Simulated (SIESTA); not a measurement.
**TeAs under changes of volume**

One of the cells (26.136 Å³/atom); the others are scaled copies at fixed shape and fractional positions:

```xyz
2
Lattice="0.0000 2.9677 2.9677 2.9677 0.0000 2.9677 2.9677 2.9677 0.0000" Properties=species:S:1:pos:R:3 pbc="T T T"
Te    2.9677    2.9677    2.9677
As    0.0000    0.0000    0.0000
```

The cell comes from a database or a generator and needn't be the stable form of this composition.

| Item | Value |
| --- | --- |
| Program | SIESTA 5.4.2 |
| Functional | PBEsol |
| Potentials or basis | PseudoDojo 0.4 standard (PBEsol files) |
| Basis | DZP (energy shift 0.003 Ry; two zetas on semicore shells) |
| Grid cutoff | 500 Ry |
| Energy shift | 0.003 Ry |
| k mesh | 8 × 8 × 8 |
| Occupations | fermi-dirac, width 0.05 eV |
| Spin | no spin polarisation |

| volume (Å³/atom) | energy over the lowest point (meV/atom) | pressure (GPa) |
| --- | --- | --- |
| 24.568 | ? | ? |
| 25.091 | 3.13 | 1.8 |
| 25.614 | 0.00 | 0.1 |
| 26.136 | 1.84 | -1.2 |
| 26.659 | 7.92 | -2.5 |
| 27.182 | 17.93 | -3.6 |
| 27.705 | 31.46 | -4.6 |

What does the run at 24.568 Å³/atom give?

Energy over the lowest point 11.90 meV/atom; pressure 3.6 GPa.

Worked out: A Birch-Murnaghan fit of order 3 (a polynomial in V^(-2/3)) to the other rows has its minimum at 25.68 Å³/atom with B0 = V·E''(V) = 72 GPa and B' = 4.5. It gives 11.65 meV/atom at 24.568 Å³/atom, against the run's 11.90, and -dE/dV = 3.5 GPa, against 3.6.

Energies are extrapolated to zero smearing.

Caveats: the basis of atomic orbitals isn't converged, which shifts pressures, moduli and gaps.

Cost: 7 timed runs behind this (PBEsol single point; inputs of 2 atoms) needed 23 to 27 s of wall time each (median 25 s), on one thread of Arm Neoverse V1. Launch command of the longest: `siesta TeAs.fdf > TeAs.out 2>&1`. The hosts were shared, so the times are rough.
